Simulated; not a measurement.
Molecular dynamics of Cs$_{2}$RbCeCl$_{6}$

Input file:

```yaml
accuracy: low
crystal:
  lattice:
    - [12.354091, 6.177046, 6.177046]
    - [6.177046, 12.354091, 6.177046]
    - [6.177046, 6.177046, 12.354091]
  atoms:
    - { symbol: Cs, position: [0.375, 0.375, 0.375] }
    - { symbol: Cs, position: [0.125, 0.125, 0.125] }
    - { symbol: Rb, position: [0.25, 0.25, 0.25] }
    - { symbol: Ce, position: [0.0, 0.0, 0.0] }
    - { symbol: Cl, position: [0.849818, 0.383394, 0.383394] }
    - { symbol: Cl, position: [0.383394, 0.383394, 0.849818] }
    - { symbol: Cl, position: [0.650182, 0.116606, 0.116606] }
    - { symbol: Cl, position: [0.383394, 0.849818, 0.383394] }
    - { symbol: Cl, position: [0.116606, 0.650182, 0.116606] }
    - { symbol: Cl, position: [0.116606, 0.116606, 0.650182] }
    - { symbol: Cs, position: [0.875, 0.875, 0.875] }
    - { symbol: Cs, position: [0.625, 0.625, 0.625] }
    - { symbol: Rb, position: [0.75, 0.75, 0.75] }
    - { symbol: Ce, position: [0.5, 0.5, 0.5] }
    - { symbol: Cl, position: [0.349818, 0.883394, 0.883394] }
    - { symbol: Cl, position: [0.883394, 0.883394, 0.349818] }
    - { symbol: Cl, position: [0.150182, 0.616606, 0.616606] }
    - { symbol: Cl, position: [0.883394, 0.349818, 0.883394] }
    - { symbol: Cl, position: [0.616606, 0.150182, 0.616606] }
    - { symbol: Cl, position: [0.616606, 0.616606, 0.150182] }
basis:
  ecutwfc: 420.0
kpoints:
  mp_grid: { grid: [2, 2, 2] }
hamiltonian:
  xc: pbe
  dispersion: d3bj
scf:
  occupations: { method: fermi_dirac, width: 0.36 }
  lower_state_search: "off"
md:
  timestep: 1.5
  n_steps: 160
  ensemble: nvt_langevin
  temperature: 4200.0
  initial_velocities: maxwell_boltzmann
  seed: 85683
  friction: 0.05
```

Launched with:

```bash
$ dft run input.yaml --threads 4 --pin off --max-ram 10240MiB --backend cpu --events-out ev --progress --plain --runs-dir out
```

It starts from an unrelaxed structure (largest force component 0.53 eV/Å).

Output, in part (step lines):

```
md step     0: t =     0.00 fs  T =  3990.0 K  F+E_penalty+E_count = -55369.05291742 eV  E_kin = 10.314948 eV  (8 SCF iters)
md step     1: t =     1.50 fs  T =  3516.7 K  F+E_penalty+E_count = -55369.01801701 eV  E_kin = 9.091367 eV  (7 SCF iters)
md step     2: t =     3.00 fs  T =  3834.8 K  F+E_penalty+E_count = -55368.96875904 eV  E_kin = 9.913660 eV  (7 SCF iters)
md step     3: t =     4.50 fs  T =  3460.1 K  F+E_penalty+E_count = -55368.90123606 eV  E_kin = 8.945034 eV  (7 SCF iters)
md step     4: t =     6.00 fs  T =  4012.3 K  F+E_penalty+E_count = -55368.81762401 eV  E_kin = 10.372718 eV  (7 SCF iters)
md step     5: t =     7.50 fs  T =  4143.7 K  F+E_penalty+E_count = -55368.72800160 eV  E_kin = 10.712277 eV  (6 SCF iters)
md step     6: t =     9.00 fs  T =  4220.7 K  F+E_penalty+E_count = -55368.63419767 eV  E_kin = 10.911263 eV  (7 SCF iters)
md step     7: t =    10.50 fs  T =  4596.2 K  F+E_penalty+E_count = -55368.52048600 eV  E_kin = 11.882159 eV  (6 SCF iters)
[... lines left out ...]
md step   160: t =   240.00 fs  T =  3878.8 K  F+E_penalty+E_count = -55361.73096295 eV  E_kin = 10.027390 eV  (8 SCF iters)
```

The steps, from the saved trajectory:

```json
{"time (fs)": "0.0", "T (K)": "3990", "potential energy less start (eV)": "0.000"}
{"time (fs)": "7.5", "T (K)": "4144", "potential energy less start (eV)": "0.325"}
{"time (fs)": "15.0", "T (K)": "3942", "potential energy less start (eV)": "0.861"}
{"time (fs)": "22.5", "T (K)": "3928", "potential energy less start (eV)": "1.612"}
{"time (fs)": "30.0", "T (K)": "3702", "potential energy less start (eV)": "2.380"}
{"time (fs)": "37.5", "T (K)": "3765", "potential energy less start (eV)": "2.958"}
{"time (fs)": "45.0", "T (K)": "3496", "potential energy less start (eV)": "3.419"}
{"time (fs)": "52.5", "T (K)": "4282", "potential energy less start (eV)": "3.516"}
{"time (fs)": "60.0", "T (K)": "3677", "potential energy less start (eV)": "3.862"}
{"time (fs)": "67.5", "T (K)": "4224", "potential energy less start (eV)": "4.226"}
{"time (fs)": "75.0", "T (K)": "4843", "potential energy less start (eV)": "4.111"}
{"time (fs)": "82.5", "T (K)": "5402", "potential energy less start (eV)": "3.733"}
{"time (fs)": "90.0", "T (K)": "4835", "potential energy less start (eV)": "3.775"}
{"time (fs)": "97.5", "T (K)": "4887", "potential energy less start (eV)": "4.077"}
{"time (fs)": "105.0", "T (K)": "5836", "potential energy less start (eV)": "4.179"}
{"time (fs)": "112.5", "T (K)": "5016", "potential energy less start (eV)": "4.460"}
{"time (fs)": "120.0", "T (K)": "4782", "potential energy less start (eV)": "4.992"}
{"time (fs)": "127.5", "T (K)": "5050", "potential energy less start (eV)": "5.478"}
{"time (fs)": "135.0", "T (K)": "3466", "potential energy less start (eV)": "5.907"}
{"time (fs)": "142.5", "T (K)": "4091", "potential energy less start (eV)": "5.713"}
{"time (fs)": "150.0", "T (K)": "3997", "potential energy less start (eV)": "5.464"}
{"time (fs)": "157.5", "T (K)": "4266", "potential energy less start (eV)": "5.448"}
{"time (fs)": "165.0", "T (K)": "4669", "potential energy less start (eV)": "5.404"}
{"time (fs)": "172.5", "T (K)": "3605", "potential energy less start (eV)": "5.067"}
{"time (fs)": "180.0", "T (K)": "3996", "potential energy less start (eV)": "4.475"}
{"time (fs)": "187.5", "T (K)": "3923", "potential energy less start (eV)": "4.345"}
{"time (fs)": "195.0", "T (K)": "4386", "potential energy less start (eV)": "4.582"}
{"time (fs)": "202.5", "T (K)": "4425", "potential energy less start (eV)": "5.094"}
{"time (fs)": "210.0", "T (K)": "4113", "potential energy less start (eV)": "5.530"}
{"time (fs)": "217.5", "T (K)": "4917", "potential energy less start (eV)": "5.967"}
{"time (fs)": "225.0", "T (K)": "4910", "potential energy less start (eV)": "6.571"}
{"time (fs)": "232.5", "T (K)": "5536", "potential energy less start (eV)": "7.027"}
{"time (fs)": "240.0", "T (K)": "3879", "potential energy less start (eV)": "7.322"}
```

All steps were run. A run of 0.24 ps of so small a system gives no equilibrium averages. Limits of this set-up: magnetic elements without spin, low accuracy level.

Mean squared displacements from the first frame to the last, about the centre of mass: Cs 0.74 Å², Rb 0.37 Å², Ce 0.44 Å², Cl 0.90 Å².

Last frame:

```xyz
20
Lattice="12.3541 6.1770 6.1770 6.1770 12.3541 6.1770 6.1770 6.1770 12.3541" Properties=species:S:1:pos:R:3
Cs 8.951 9.563 9.785
Cs 2.755 2.666 2.837
Rb 6.007 5.416 6.011
Ce -0.706 -0.446 -0.361
Cl 14.891 11.947 11.732
Cl 11.458 12.150 14.650
Cl 8.867 6.668 6.134
Cl 12.362 14.358 12.783
Cl 5.828 9.298 5.524
Cl 6.745 6.251 9.640
Cs 22.251 21.367 21.397
Cs 16.196 14.353 15.952
Rb 19.007 18.448 18.931
Ce 12.028 11.487 12.590
Cl 15.047 17.457 18.955
Cl 17.961 17.725 15.757
Cl 8.970 13.740 12.569
Cl 18.264 14.468 18.332
Cl 12.826 9.454 11.873
Cl 11.661 12.675 9.939
```

Run time: 36 min on 4 threads of Arm Neoverse V1 (shared host), peak memory 3.4 GiB.
